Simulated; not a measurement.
# C₃H₁₀GeZn: a spread of methods and bases

Aim: run C₃H₁₀GeZn under a spread of inputs, and see what each costs and gives.

The runs use an electronic-structure code, Gaussian basis; the settings change from run to run.

### Step 1. The relaxed structure

The geometry comes from an earlier relaxation with PBE0-D4 in a triple-zeta def2 set; it is a stationary point, not always the lowest conformer.

SMILES `[CH3][Zn][CH2][CH2][GeH3]`, 15 atoms, charge 0, spin multiplicity 1.

Atoms are counted from 1 here; the program's logs count them from 0.

Bond lengths: C1–Zn2 1.943 Å, C1–H6 1.093 Å, C1–H7 1.093 Å, C1–H8 1.093 Å, Zn2–C3 1.963 Å, C3–C4 1.530 Å, C3–H9 1.097 Å, C3–H10 1.097 Å, C4–Ge5 1.956 Å, C4–H11 1.096 Å, C4–H12 1.094 Å, Ge5–H13 1.549 Å, Ge5–H14 1.540 Å, Ge5–H15 1.541 Å. Angles: Zn2–C1–H6 110.8°, Zn2–C1–H7 111.4°, Zn2–C1–H8 111.0°, H6–C1–H7 107.9°, H6–C1–H8 107.8°, H7–C1–H8 107.8°, C1–Zn2–C3 178.5°, Zn2–C3–C4 115.6°, Zn2–C3–H9 107.5°, Zn2–C3–H10 107.8°, C4–C3–H9 110.0°, C4–C3–H10 110.1°, H9–C3–H10 105.4°, C3–C4–Ge5 111.5°, C3–C4–H11 112.1°, C3–C4–H12 111.5°, Ge5–C4–H11 108.2°, Ge5–C4–H12 107.0° and more.

### Step 2. r2SCAN/def2-mTZVP

This run has high accuracy.

in.yaml

```yaml
crystal:
  periodic: [false, false, false]
  atoms:
    - {symbol: C, position_ang: [-3.049052, 0.167725, -0.324743]}
    - {symbol: Zn, position_ang: [-1.199006, -0.361609, -0.592841]}
    - {symbol: C, position_ang: [0.653877, -0.939779, -0.889005]}
    - {symbol: C, position_ang: [1.595809, -0.774624, 0.305757]}
    - {symbol: Ge, position_ang: [1.687550, 1.088607, 0.894792]}
    - {symbol: H, position_ang: [-3.156947, 1.252923, -0.401480]}
    - {symbol: H, position_ang: [-3.706766, -0.289102, -1.068896]}
    - {symbol: H, position_ang: [-3.402754, -0.133462, 0.664998]}
    - {symbol: H, position_ang: [1.040340, -0.381389, -1.750269]}
    - {symbol: H, position_ang: [0.630290, -1.988876, -1.209139]}
    - {symbol: H, position_ang: [2.613729, -1.111453, 0.077968]}
    - {symbol: H, position_ang: [1.262273, -1.365663, 1.164082]}
    - {symbol: H, position_ang: [0.245319, 1.561588, 1.203769]}
    - {symbol: H, position_ang: [2.549210, 1.288060, 2.155567]}
    - {symbol: H, position_ang: [2.236118, 1.987063, -0.230560]}
basis:
  gaussian: {orbitals: def2-mTZVP}
hamiltonian: {xc: {name: r2SCAN}}
accuracy: high
output: {forces: true}
```

On the command line:

```
$ dft run in.yaml --threads 2 --pin off --events-out ev --progress --plain --max-ram 32768MiB --backend cpu
```

Log (excerpt; [...] marks lines left out):

```text
Functional definition: r2SCAN
  name "r2SCAN"
  cite "Furness, Kaplan, Ning, Perdew & Sun, J. Phys. Chem. Lett. 11, 8208 (2020) doi:10.1021/acs.jpclett.0c02405"
  cite "Furness, Kaplan, Ning, Perdew & Sun, J. Phys. Chem. Lett. 11, 9248 (2020) doi:10.1021/acs.jpclett.0c03077"
  parent r2scan
[...]
3367 factors; integrals over basis functions are off by at most 2.8e-8 eV
[...]
mean field -108209.54473683 eV, -3976.6274220148 hartree, gradient 6.4e-8 eV, S^2 0.000000; 0 other end points of the search recorded, 0 dependent functions left out
[...]
reference -108209.54473803 eV, -3976.6274220588 hartree; 45, 45 occupied and 111, 111 virtual orbitals, 3367 factors
Total energy: -108209.54473803 eV, -3976.6274220588 hartree
Atom 0 at    -3.049052     0.167725    -0.324743 Å, force     0.173299    -0.051942    -0.027926 eV/Å
Atom 1 at    -1.199006    -0.361609    -0.592841 Å, force     0.011940     0.015294     0.032462 eV/Å
Atom 2 at     0.653877    -0.939779    -0.889005 Å, force    -0.191603     0.037895    -0.051248 eV/Å
Atom 3 at     1.595809    -0.774624     0.305757 Å, force     0.018770     0.031695     0.065692 eV/Å
Atom 4 at     1.687550     1.088607     0.894792 Å, force    -0.021385     0.091109     0.018902 eV/Å
Atom 5 at    -3.156947     1.252923    -0.401480 Å, force    -0.032045     0.020133     0.003591 eV/Å
Atom 6 at    -3.706766    -0.289102    -1.068896 Å, force    -0.037198     0.003412    -0.004401 eV/Å
Atom 7 at    -3.402754    -0.133462     0.664998 Å, force    -0.034894     0.005743     0.015337 eV/Å
Atom 8 at     1.040340    -0.381389    -1.750269 Å, force     0.044291     0.008952    -0.043226 eV/Å
Atom 9 at     0.630290    -1.988876    -1.209139 Å, force     0.023298    -0.058902    -0.014108 eV/Å
Atom 10 at     2.613729    -1.111453     0.077968 Å, force     0.047265    -0.050459    -0.019693 eV/Å
Atom 11 at     1.262273    -1.365663     1.164082 Å, force    -0.012772    -0.059350     0.019027 eV/Å
Atom 12 at     0.245319     1.561588     1.203769 Å, force     0.023290    -0.000372    -0.001032 eV/Å
Atom 13 at     2.549210     1.288060     2.155567 Å, force    -0.001757     0.010556    -0.008538 eV/Å
Atom 14 at     2.236118     1.987063    -0.230560 Å, force    -0.010498    -0.003764     0.015162 eV/Å
Dipole moment:     0.018138    -0.183230    -0.066632 e Å
```

Run time: 21 s. Hardware: 2 threads of AMD EPYC 7R13, shared host; peak memory 0.77 GiB.

Largest force 0.202 eV/Å, dipole 0.94 D.

### Step 3. wPBEh/def2-SVPD

Options: coordinates scaled by 1.25.

in.yaml

```yaml
crystal:
  periodic: [false, false, false]
  atoms:
    - {symbol: C, position_ang: [-3.811315, 0.209656, -0.405929]}
    - {symbol: Zn, position_ang: [-1.498758, -0.452011, -0.741051]}
    - {symbol: C, position_ang: [0.817346, -1.174723, -1.111256]}
    - {symbol: C, position_ang: [1.994761, -0.968281, 0.382196]}
    - {symbol: Ge, position_ang: [2.109438, 1.360759, 1.118490]}
    - {symbol: H, position_ang: [-3.946184, 1.566154, -0.501850]}
    - {symbol: H, position_ang: [-4.633457, -0.361377, -1.336120]}
    - {symbol: H, position_ang: [-4.253442, -0.166827, 0.831248]}
    - {symbol: H, position_ang: [1.300425, -0.476737, -2.187836]}
    - {symbol: H, position_ang: [0.787863, -2.486096, -1.511424]}
    - {symbol: H, position_ang: [3.267162, -1.389316, 0.097460]}
    - {symbol: H, position_ang: [1.577841, -1.707078, 1.455103]}
    - {symbol: H, position_ang: [0.306649, 1.951985, 1.504711]}
    - {symbol: H, position_ang: [3.186512, 1.610076, 2.694459]}
    - {symbol: H, position_ang: [2.795147, 2.483829, -0.288200]}
basis:
  gaussian: {orbitals: def2-SVPD}
hamiltonian: {xc: {name: wPBEh}}
output: {forces: true}
```

Same command.

Log (excerpt; [...] marks lines left out):

```text
Functional definition: wPBEh
  name "wPBEh"
  cite "Heyd, Scuseria & Ernzerhof, J. Chem. Phys. 118, 8207 (2003) doi:10.1063/1.1564060"
  cite "Krukau, Vydrov, Izmaylov & Scuseria, J. Chem. Phys. 125, 224106 (2006) doi:10.1063/1.2404663"
  cite "Heyd & Scuseria, J. Chem. Phys. 120, 7274 (2004) doi:10.1063/1.1668634"
  cite "Ernzerhof & Perdew, J. Chem. Phys. 109, 3313 (1998) doi:10.1063/1.476928"
  cite "Perdew, Burke & Ernzerhof, Phys. Rev. Lett. 77, 3865 (1996) doi:10.1103/PhysRevLett.77.3865"
  parent pbe
[...]
2094 factors; integrals over basis functions are off by at most 1.1e-3 eV
258 factors; integrals over basis functions are off by at most 4.5e-7 eV
[...]
mean field -108166.42360851 eV, -3975.0427497774 hartree, gradient 4.0e-5 eV, S^2 0.000000; 0 other end points of the search recorded, 0 dependent functions left out
[...]
Atom 5 at    -3.946184     1.566154    -0.501850 Å, force     0.419163    -4.437744     0.314200 eV/Å
Atom 6 at    -4.633457    -0.361377    -1.336120 Å, force     2.674072     1.876391     3.048017 eV/Å
Atom 7 at    -4.253442    -0.166827     0.831248 Å, force     1.431538     1.234632    -4.047242 eV/Å
Atom 8 at     1.300425    -0.476737    -2.187836 Å, force    -1.382531    -2.219599     3.585401 eV/Å
Atom 9 at     0.787863    -2.486096    -1.511424 Å, force     0.255082     4.144810     1.434187 eV/Å
Atom 10 at     3.267162    -1.389316     0.097460 Å, force    -4.132192     1.445640     0.807021 eV/Å
Atom 11 at     1.577841    -1.707078     1.455103 Å, force     1.224597     2.447532    -3.543548 eV/Å
Atom 12 at     0.306649     1.951985     1.504711 Å, force     2.631428    -0.865949    -0.560976 eV/Å
Atom 13 at     3.186512     1.610076     2.694459 Å, force    -1.607858    -0.396985    -2.351001 eV/Å
Atom 14 at     2.795147     2.483829    -0.288200 Å, force    -1.013243    -1.677812     2.118429 eV/Å
Dipole moment:    -0.013247    -0.200941    -0.097124 e Å
```

It took 11 s on 2 threads of AMD EPYC 7R13, shared host; peak memory 0.85 GiB.

Largest force 4.477 eV/Å, dipole 1.07 D.

### Step 4. revPBE/def2-mTZVP

This run has atoms shaken by 0.03 Å, D4 dispersion.

in.yaml

```yaml
crystal:
  periodic: [false, false, false]
  atoms:
    - {symbol: C, position_ang: [-3.044058, 0.176971, -0.360621]}
    - {symbol: Zn, position_ang: [-1.179034, -0.371360, -0.604177]}
    - {symbol: C, position_ang: [0.679879, -0.917378, -0.908891]}
    - {symbol: C, position_ang: [1.552364, -0.794749, 0.303291]}
    - {symbol: Ge, position_ang: [1.637536, 1.086320, 0.957017]}
    - {symbol: H, position_ang: [-3.115655, 1.243627, -0.397203]}
    - {symbol: H, position_ang: [-3.743544, -0.252876, -1.057895]}
    - {symbol: H, position_ang: [-3.422892, -0.096412, 0.654135]}
    - {symbol: H, position_ang: [1.042938, -0.391936, -1.813194]}
    - {symbol: H, position_ang: [0.634556, -1.973100, -1.232210]}
    - {symbol: H, position_ang: [2.609956, -1.111792, 0.074109]}
    - {symbol: H, position_ang: [1.242092, -1.385124, 1.175634]}
    - {symbol: H, position_ang: [0.281031, 1.526924, 1.175446]}
    - {symbol: H, position_ang: [2.544063, 1.273796, 2.133157]}
    - {symbol: H, position_ang: [2.204412, 1.979247, -0.216124]}
basis:
  gaussian: {orbitals: def2-mTZVP}
hamiltonian: {xc: {name: revPBE}, dispersion: d4}
output: {forces: true}
```

The command is unchanged.

Log (excerpt; [...] marks lines left out):

```text
Functional definition: revPBE
  name "revPBE"
  cite "Zhang & Yang, Phys. Rev. Lett. 80, 890 (1998) doi:10.1103/PhysRevLett.80.890"
  cite "Perdew, Burke & Ernzerhof, Phys. Rev. Lett. 77, 3865 (1996) doi:10.1103/PhysRevLett.77.3865"
[...]
1713 factors; their error is unknown
[...]
mean field -108203.44419510 eV, -3976.4032312411 hartree, gradient 3.9e-5 eV, S^2 0.000000; 0 other end points of the search recorded, 0 dependent functions left out
[...]
reference -108203.44426494 eV, -3976.4032338077 hartree; 45, 45 occupied and 111, 111 virtual orbitals, 1713 factors
Total energy: -108204.36164025 eV, -3976.4369467288 hartree
Atom 0 at    -3.044058     0.176971    -0.360621 Å, force     0.262537    -0.774108     1.257297 eV/Å
Atom 1 at    -1.179034    -0.371360    -0.604177 Å, force    -0.333553     0.051461    -0.141454 eV/Å
[...]
Atom 5 at    -3.115655     1.243627    -0.397203 Å, force    -0.097631     1.124761    -0.229492 eV/Å
Atom 6 at    -3.743544    -0.252876    -1.057895 Å, force    -0.394966    -0.273089    -0.653390 eV/Å
Atom 7 at    -3.422892    -0.096412     0.654135 Å, force     0.237547    -0.025948    -0.297831 eV/Å
Atom 8 at     1.042938    -0.391936    -1.813194 Å, force     0.227130     0.174114     0.336253 eV/Å
Atom 9 at     0.634556    -1.973100    -1.232210 Å, force    -0.026497    -0.130579    -0.004740 eV/Å
Atom 10 at     2.609956    -1.111792     0.074109 Å, force    -0.514202     0.134767     0.258407 eV/Å
Atom 11 at     1.242092    -1.385124     1.175634 Å, force    -0.230050    -0.266484    -0.115943 eV/Å
Atom 12 at     0.281031     1.526924     1.175446 Å, force    -2.135628     0.730027     0.544110 eV/Å
Atom 13 at     2.544063     1.273796     2.133157 Å, force     0.469911     0.130637     0.874973 eV/Å
Atom 14 at     2.204412     1.979247    -0.216124 Å, force    -0.112856    -0.156866     0.253853 eV/Å
Dipole moment:    -0.011974    -0.168285     0.003851 e Å
```

Wall time 3.4 s (2 threads of AMD EPYC 7R13, shared host).

Largest force 2.624 eV/Å, dipole 0.81 D.

### Step 5. r2SCAN50/cc-pVTZ-DK

This run has the search for lower states set to off.

in.yaml

```yaml
crystal:
  periodic: [false, false, false]
  atoms:
    - {symbol: C, position_ang: [-3.049052, 0.167725, -0.324743]}
    - {symbol: Zn, position_ang: [-1.199006, -0.361609, -0.592841]}
    - {symbol: C, position_ang: [0.653877, -0.939779, -0.889005]}
    - {symbol: C, position_ang: [1.595809, -0.774624, 0.305757]}
    - {symbol: Ge, position_ang: [1.687550, 1.088607, 0.894792]}
    - {symbol: H, position_ang: [-3.156947, 1.252923, -0.401480]}
    - {symbol: H, position_ang: [-3.706766, -0.289102, -1.068896]}
    - {symbol: H, position_ang: [-3.402754, -0.133462, 0.664998]}
    - {symbol: H, position_ang: [1.040340, -0.381389, -1.750269]}
    - {symbol: H, position_ang: [0.630290, -1.988876, -1.209139]}
    - {symbol: H, position_ang: [2.613729, -1.111453, 0.077968]}
    - {symbol: H, position_ang: [1.262273, -1.365663, 1.164082]}
    - {symbol: H, position_ang: [0.245319, 1.561588, 1.203769]}
    - {symbol: H, position_ang: [2.549210, 1.288060, 2.155567]}
    - {symbol: H, position_ang: [2.236118, 1.987063, -0.230560]}
basis:
  gaussian: {orbitals: cc-pVTZ-DK}
hamiltonian: {xc: {name: r2SCAN50}}
scf: {lower_state_search: off}
output: {forces: true}
```

On the command line:

```
$ dft run in.yaml --threads 2 --pin off --events-out ev --progress --plain --max-ram 32768MiB --backend cuda --devices 0, --max-vram 18GiB
```

Log (excerpt; [...] marks lines left out):

```text
Functional definition: r2SCAN50
  name "r2SCAN50"
  cite "Bursch, Neugebauer, Ehlert & Grimme, J. Chem. Phys. 156, 134105 (2022) doi:10.1063/5.0086040"
  cite "Furness, Kaplan, Ning, Perdew & Sun, J. Phys. Chem. Lett. 11, 8208 (2020) doi:10.1021/acs.jpclett.0c02405"
  cite "Furness, Kaplan, Ning, Perdew & Sun, J. Phys. Chem. Lett. 11, 9248 (2020) doi:10.1021/acs.jpclett.0c03077"
  parent r2scan
[...]
2325 factors; their error is unknown
[...]
mean field -109249.31364452 eV, -4014.8382245917 hartree, gradient 3.0e-6 eV, S^2 0.000000; 0 other end points of the search recorded, 0 dependent functions left out
[...]
reference -109249.31365434 eV, -4014.8382249526 hartree; 45, 45 occupied and 296, 296 virtual orbitals, 2325 factors
Total energy: -109249.31365434 eV, -4014.8382249526 hartree
Relativity: scalar
[...]
Atom 7 at    -3.402754    -0.133462     0.664998 Å, force     0.091087     0.095523    -0.298552 eV/Å
Atom 8 at     1.040340    -0.381389    -1.750269 Å, force    -0.088895    -0.167630     0.262692 eV/Å
Atom 9 at     0.630290    -1.988876    -1.209139 Å, force     0.029181     0.311087     0.103053 eV/Å
Atom 10 at     2.613729    -1.111453     0.077968 Å, force    -0.315952     0.119262     0.068789 eV/Å
Atom 11 at     1.262273    -1.365663     1.164082 Å, force     0.091751     0.187953    -0.259931 eV/Å
Atom 12 at     0.245319     1.561588     1.203769 Å, force     0.324373    -0.105192    -0.070708 eV/Å
Atom 13 at     2.549210     1.288060     2.155567 Å, force    -0.212566    -0.047309    -0.306053 eV/Å
Atom 14 at     2.236118     1.987063    -0.230560 Å, force    -0.132435    -0.212595     0.269692 eV/Å
Dipole moment:     0.028077    -0.179982    -0.066122 e Å
Checks for a lower state left out: stability, starts, cluster_reference, orbital_swaps, neighbouring_geometries, increment
```

Run time: 8.5 s. Hardware: 1 × H100 (card shared with other runs) with 2 threads of AMD EPYC 7R13, shared host; peak host memory 1 GiB.

Largest force 0.376 eV/Å, dipole 0.93 D.

[end of part 1 of 2]
